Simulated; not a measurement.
**C₂H₁₀InNO₂Si: one molecule under many settings**

Aim: run C₂H₁₀InNO₂Si under a spread of inputs, and see what each costs and gives.

Method: the settings change from run to run; program: unnamed code, Gaussian basis.

1 further run of the same task is left out (it didn't finish).

**1. The geometry**

The structure was relaxed beforehand with PBE0-D4 in a triple-zeta def2 set. In takes a core potential in def2 sets; no spin-orbit term is included.

SMILES `C[N](C)[In]([OH])[O][SiH3]`, 17 atoms, charge 0, spin multiplicity 1.

Atoms are counted from 1 here; the program's logs count them from 0.

Bond lengths: C1–N2 1.440 Å, C1–H8 1.101 Å, C1–H9 1.100 Å, C1–H10 1.092 Å, N2–C3 1.441 Å, N2–In4 1.987 Å, C3–H11 1.101 Å, C3–H12 1.100 Å, C3–H13 1.092 Å, In4–O5 1.970 Å, In4–O6 1.983 Å, O5–H14 0.961 Å, O6–Si7 1.623 Å, Si7–H15 1.487 Å, Si7–H16 1.494 Å, Si7–H17 1.494 Å. Angles: N2–C1–H8 112.0°, N2–C1–H9 111.0°, N2–C1–H10 111.5°, H8–C1–H9 107.3°, H8–C1–H10 107.5°, H9–C1–H10 107.3°, C1–N2–C3 113.7°, C1–N2–In4 123.1°, C3–N2–In4 122.7°, N2–C3–H11 112.0°, N2–C3–H12 111.0°, N2–C3–H13 111.4°, H11–C3–H12 107.2°, H11–C3–H13 107.7°, H12–C3–H13 107.5°, N2–In4–O5 124.9°, N2–In4–O6 121.5°, O5–In4–O6 113.5° and more.

**2. revPBE0/x2c-TZVPPall**

Input file in.yaml:

```yaml
crystal:
  periodic: [false, false, false]
  atoms:
    - {symbol: C, position_ang: [0.891794, -1.483637, -0.082881]}
    - {symbol: N, position_ang: [0.752212, -0.291828, -0.878718]}
    - {symbol: C, position_ang: [1.422183, -0.365229, -2.152466]}
    - {symbol: In, position_ang: [-0.460398, 1.204263, -0.389771]}
    - {symbol: O, position_ang: [-0.758277, 2.817205, -1.480418]}
    - {symbol: O, position_ang: [-1.433901, 1.226060, 1.337763]}
    - {symbol: Si, position_ang: [-1.628213, 0.257808, 2.626318]}
    - {symbol: H, position_ang: [0.477336, -2.368724, -0.589134]}
    - {symbol: H, position_ang: [1.950500, -1.694392, 0.128293]}
    - {symbol: H, position_ang: [0.382003, -1.385671, 0.878265]}
    - {symbol: H, position_ang: [1.039449, -1.190649, -2.771879]}
    - {symbol: H, position_ang: [2.501488, -0.531579, -2.020336]}
    - {symbol: H, position_ang: [1.299375, 0.559435, -2.720290]}
    - {symbol: H, position_ang: [-1.355445, 3.426920, -1.039232]}
    - {symbol: H, position_ang: [-2.549370, 0.900461, 3.601534]}
    - {symbol: H, position_ang: [-2.201289, -1.066721, 2.239706]}
    - {symbol: H, position_ang: [-0.329447, -0.013702, 3.313256]}
basis:
  gaussian: {orbitals: x2c-TZVPPall}
hamiltonian: {xc: {name: revPBE0}}
```

Started as:

```
> dft run in.yaml --threads 2 --pin off --events-out ev --progress --plain --max-ram 22528MiB --backend cuda --devices 0, --max-vram 18GiB
```

Output:

```text
Functional definition: revPBE0
  name "revPBE0"
  cite "Zhang & Yang, Phys. Rev. Lett. 80, 890 (1998) doi:10.1103/PhysRevLett.80.890"
  cite "Adamo & Barone, J. Chem. Phys. 110, 6158 (1999) doi:10.1063/1.478522"
  cite "Perdew, Burke & Ernzerhof, Phys. Rev. Lett. 77, 3865 (1996) doi:10.1103/PhysRevLett.77.3865"
  parameter a = 0.25
  parameter kappa = 1.245
  parameter beta = 0.06672455060314922
  exchange = (1 - a)*pbe_x(kappa = kappa, mu = beta*pi^2/3) + a*exact_x
  correlation = pbe_c(beta = beta)
2391 factors; their error is unknown
mean field evaluation 1: about -175727.8509 eV, gradient 1.0e2 eV
mean field evaluation 2: about -175684.3202 eV, gradient 1.7e2 eV
mean field evaluation 4: about -175746.5726 eV, gradient 9.6e0 eV
mean field evaluation 8: about -175746.7363 eV, gradient 2.1e-1 eV
mean field evaluation 16: about -175747.1319 eV, gradient 2.9e-4 eV
mean field -175747.13190044 eV, -6458.5879716567 hartree, gradient 4.0e-5 eV, S^2 0.000000; 0 other end points of the search recorded, 0 dependent functions left out
reference -175747.13195656 eV, -6458.5879737188 hartree; 54, 54 occupied and 343, 343 virtual orbitals, 2391 factors
Total energy: -175747.13195656 eV, -6458.5879737188 hartree
Relativity: scalar
```

It took 3 s on 1 × H100 (card shared with other runs) with 2 threads of AMD EPYC 7R13, shared host; peak host memory 0.94 GiB.

**3. r2SCANh/def2-SVPD**

Set apart from the defaults: multiplicity 3, atoms shaken by 0.03 Å, D3(BJ) with three-body dispersion.

Input file in.yaml:

```yaml
crystal:
  periodic: [false, false, false]
  atoms:
    - {symbol: C, position_ang: [0.867023, -1.508375, -0.065963]}
    - {symbol: N, position_ang: [0.740840, -0.227289, -0.872515]}
    - {symbol: C, position_ang: [1.408606, -0.335409, -2.109582]}
    - {symbol: In, position_ang: [-0.485057, 1.201819, -0.462458]}
    - {symbol: O, position_ang: [-0.723716, 2.836611, -1.454582]}
    - {symbol: O, position_ang: [-1.470216, 1.233068, 1.377629]}
    - {symbol: Si, position_ang: [-1.624019, 0.301947, 2.639697]}
    - {symbol: H, position_ang: [0.427009, -2.387292, -0.587445]}
    - {symbol: H, position_ang: [1.994304, -1.662119, 0.151005]}
    - {symbol: H, position_ang: [0.385559, -1.360678, 0.900340]}
    - {symbol: H, position_ang: [1.058219, -1.148155, -2.732912]}
    - {symbol: H, position_ang: [2.534747, -0.483704, -1.997989]}
    - {symbol: H, position_ang: [1.326864, 0.527311, -2.734117]}
    - {symbol: H, position_ang: [-1.331655, 3.407106, -1.037383]}
    - {symbol: H, position_ang: [-2.528151, 0.932932, 3.598382]}
    - {symbol: H, position_ang: [-2.223278, -1.016370, 2.220883]}
    - {symbol: H, position_ang: [-0.339542, 0.004305, 3.344400]}
basis:
  gaussian: {orbitals: def2-SVPD}
magnetization: {spin_polarized: true, initial_magnetization: 2}
hamiltonian: {xc: {name: r2SCANh}, dispersion: d3bjatm}
```

Started as:

```
> dft run in.yaml --threads 2 --pin off --events-out ev --progress --plain --max-ram 22528MiB --backend cpu
```

Output (excerpt; [...] marks lines left out):

```text
Functional definition: r2SCANh
  name "r2SCANh"
  cite "Bursch, Neugebauer, Ehlert & Grimme, J. Chem. Phys. 156, 134105 (2022) doi:10.1063/5.0086040"
  cite "Furness, Kaplan, Ning, Perdew & Sun, J. Phys. Chem. Lett. 11, 8208 (2020) doi:10.1021/acs.jpclett.0c02405"
  cite "Furness, Kaplan, Ning, Perdew & Sun, J. Phys. Chem. Lett. 11, 9248 (2020) doi:10.1021/acs.jpclett.0c03077"
  parent r2scan
[...]
2117 factors; their error is unknown
[...]
mean field -20858.18998921 eV, -766.5243439146 hartree, gradient 7.1e-5 eV, S^2 2.009721; 4 other end points of the search recorded, 0 dependent functions left out
reference -20858.19002471 eV, -766.5243452192 hartree; 41, 39 occupied and 201, 203 virtual orbitals, 2117 factors
Total energy: -20858.31604691 eV, -766.5289764495 hartree
```

It took 48 s on 2 threads of AMD EPYC 7R13, shared host; peak memory 1.8 GiB.

⟨S²⟩ 2.010.

**4. r2SCAN/def2-SVPD**

Set apart from the defaults: atoms shaken by 0.15 Å, D3(BJ) dispersion, relativity set to scalar.

Input file in.yaml:

```yaml
crystal:
  periodic: [false, false, false]
  atoms:
    - {symbol: C, position_ang: [0.903346, -1.474787, -0.194642]}
    - {symbol: N, position_ang: [0.726765, -0.588996, -0.878814]}
    - {symbol: C, position_ang: [1.629404, -0.158097, -2.359982]}
    - {symbol: In, position_ang: [-0.687738, 1.177816, -0.510578]}
    - {symbol: O, position_ang: [-0.550860, 2.909197, -1.606812]}
    - {symbol: O, position_ang: [-1.366240, 1.285055, 1.447433]}
    - {symbol: Si, position_ang: [-1.801359, 0.398497, 2.947504]}
    - {symbol: H, position_ang: [0.384205, -2.305961, -0.440186]}
    - {symbol: H, position_ang: [2.411959, -1.548353, 0.187316]}
    - {symbol: H, position_ang: [0.472882, -1.379054, 0.870583]}
    - {symbol: H, position_ang: [0.785795, -1.322518, -2.792957]}
    - {symbol: H, position_ang: [2.595080, -0.555067, -2.002605]}
    - {symbol: H, position_ang: [1.020722, 0.659552, -2.935616]}
    - {symbol: H, position_ang: [-1.281279, 3.360395, -0.993927]}
    - {symbol: H, position_ang: [-2.422791, 0.867097, 3.568483]}
    - {symbol: H, position_ang: [-2.231056, -0.813188, 2.319653]}
    - {symbol: H, position_ang: [-0.273519, 0.171259, 3.101293]}
basis:
  gaussian: {orbitals: def2-SVPD}
hamiltonian: {xc: {name: r2SCAN}, dispersion: d3bj, pseudopotentials: {relativity: scalar}}
output: {forces: true}
```

Launched as before.

Output (excerpt; [...] marks lines left out):

```text
Warning: the engine holds no damping parameters fitted to this dispersion correction and functional, so the run takes those fitted to r2scan beside the three-body term, which d3bj leaves out (hamiltonian.dispersion, under Limitations)
Functional definition: r2SCAN
  name "r2SCAN"
  cite "Furness, Kaplan, Ning, Perdew & Sun, J. Phys. Chem. Lett. 11, 8208 (2020) doi:10.1021/acs.jpclett.0c02405"
  cite "Furness, Kaplan, Ning, Perdew & Sun, J. Phys. Chem. Lett. 11, 9248 (2020) doi:10.1021/acs.jpclett.0c03077"
  parent r2scan
[...]
2104 factors; their error is unknown
[...]
mean field -20867.20108807 eV, -766.8554956896 hartree, gradient 2.1e-5 eV, S^2 0.000000; 1 other end points of the search recorded, 0 dependent functions left out
[...]
reference -20867.20110897 eV, -766.8554964579 hartree; 40, 40 occupied and 202, 202 virtual orbitals, 2104 factors
Total energy: -20867.32834590 eV, -766.8601723287 hartree
Relativity: scalar
[...]
Atom 6 at    -1.801359     0.398497     2.947504 Å, force    21.231316   -12.301212   -21.757619 eV/Å
Atom 7 at     0.384205    -2.305961    -0.440186 Å, force    -0.448658    -5.348691    -1.210422 eV/Å
Atom 8 at     2.411959    -1.548353     0.187316 Å, force    -2.585123    -0.686429    -0.487721 eV/Å
Atom 9 at     0.472882    -1.379054     0.870583 Å, force     0.730370     0.283610    -0.253490 eV/Å
Atom 10 at     0.785795    -1.322518    -2.792957 Å, force     3.275458     3.019399     0.014017 eV/Å
Atom 11 at     2.595080    -0.555067    -2.002605 Å, force     0.303896     0.928526    -0.883592 eV/Å
Atom 12 at     1.020722     0.659552    -2.935616 Å, force     2.137091    -0.926100     1.391267 eV/Å
Atom 13 at    -1.281279     3.360395    -0.993927 Å, force     2.136999    -0.589493    -2.101418 eV/Å
Atom 14 at    -2.422791     0.867097     3.568483 Å, force   -17.990219    13.795707    18.389150 eV/Å
Atom 15 at    -2.231056    -0.813188     2.319653 Å, force    -0.939188    -1.358278     0.174292 eV/Å
Atom 16 at    -0.273519     0.171259     3.101293 Å, force    -0.973145    -0.105889     1.362167 eV/Å
Dipole moment:    -0.550131    -0.015503     0.074864 e Å
```

Run time: 15 s. Hardware: 2 threads of AMD EPYC 7R13, shared host.

Largest force 32.795 eV/Å, dipole 2.67 D.

**5. HSE06/def2-TZVPP**

Set apart from the defaults: multiplicity 3, a grid of angular degree 11, a point charge of 2.00 e beside it, D3(BJ) dispersion.

Input file in.yaml:

```yaml
crystal:
  periodic: [false, false, false]
  atoms:
    - {symbol: C, position_ang: [0.891794, -1.483637, -0.082881]}
    - {symbol: N, position_ang: [0.752212, -0.291828, -0.878718]}
    - {symbol: C, position_ang: [1.422183, -0.365229, -2.152466]}
    - {symbol: In, position_ang: [-0.460398, 1.204263, -0.389771]}
    - {symbol: O, position_ang: [-0.758277, 2.817205, -1.480418]}
    - {symbol: O, position_ang: [-1.433901, 1.226060, 1.337763]}
    - {symbol: Si, position_ang: [-1.628213, 0.257808, 2.626318]}
    - {symbol: H, position_ang: [0.477336, -2.368724, -0.589134]}
    - {symbol: H, position_ang: [1.950500, -1.694392, 0.128293]}
    - {symbol: H, position_ang: [0.382003, -1.385671, 0.878265]}
    - {symbol: H, position_ang: [1.039449, -1.190649, -2.771879]}
    - {symbol: H, position_ang: [2.501488, -0.531579, -2.020336]}
    - {symbol: H, position_ang: [1.299375, 0.559435, -2.720290]}
    - {symbol: H, position_ang: [-1.355445, 3.426920, -1.039232]}
    - {symbol: H, position_ang: [-2.549370, 0.900461, 3.601534]}
    - {symbol: H, position_ang: [-2.201289, -1.066721, 2.239706]}
    - {symbol: H, position_ang: [-0.329447, -0.013702, 3.313256]}
basis:
  gaussian: {orbitals: def2-TZVPP, final_grid: {core_spheres: 5, valence_spheres: 4, degree: 11}, point_charges: [{charge: 2.00, position_ang: [6.031, 0.019, 0.022]}]}
magnetization: {spin_polarized: true, initial_magnetization: 2}
hamiltonian: {xc: {name: HSE06}, dispersion: d3bj}
```

Started as:

```
> dft run in.yaml --threads 2 --pin off --events-out ev --progress --plain --max-ram 22528MiB --backend cuda --devices 0, --max-vram 18GiB
```

Output (excerpt; [...] marks lines left out):

```text
Functional definition: HSE06
  name "HSE06"
  cite "Heyd, Scuseria & Ernzerhof, J. Chem. Phys. 118, 8207 (2003) doi:10.1063/1.1564060"
  cite "Krukau, Vydrov, Izmaylov & Scuseria, J. Chem. Phys. 125, 224106 (2006) doi:10.1063/1.2404663"
  cite "Heyd & Scuseria, J. Chem. Phys. 120, 7274 (2004) doi:10.1063/1.1668634"
  cite "Ernzerhof & Perdew, J. Chem. Phys. 109, 3313 (1998) doi:10.1063/1.476928"
  cite "Perdew, Burke & Ernzerhof, Phys. Rev. Lett. 77, 3865 (1996) doi:10.1103/PhysRevLett.77.3865"
  parent pbe
[...]
  # The whole range is PBE's own exchange, as in plane waves. The composition of these papers is wPBEh.
[...]
2179 factors; their error is unknown
166 factors; integrals over basis functions are off by at most 5.2e-7 eV
[...]
mean field -20861.36647407 eV, -766.6410775800 hartree, gradient 2.7e-5 eV, S^2 2.006737; 8 other end points of the search recorded, 0 dependent functions left out
reference -20861.36655535 eV, -766.6410805668 hartree; 41, 39 occupied and 346, 348 virtual orbitals, 2179 factors
Total energy: -20861.66119250 eV, -766.6519082827 hartree
```

It took 14 s on 1 × H100 (card shared with other runs) with 2 threads of AMD EPYC 7R13, shared host; peak host memory 1 GiB.

⟨S²⟩ 2.007.

[end of part 1 of 2]
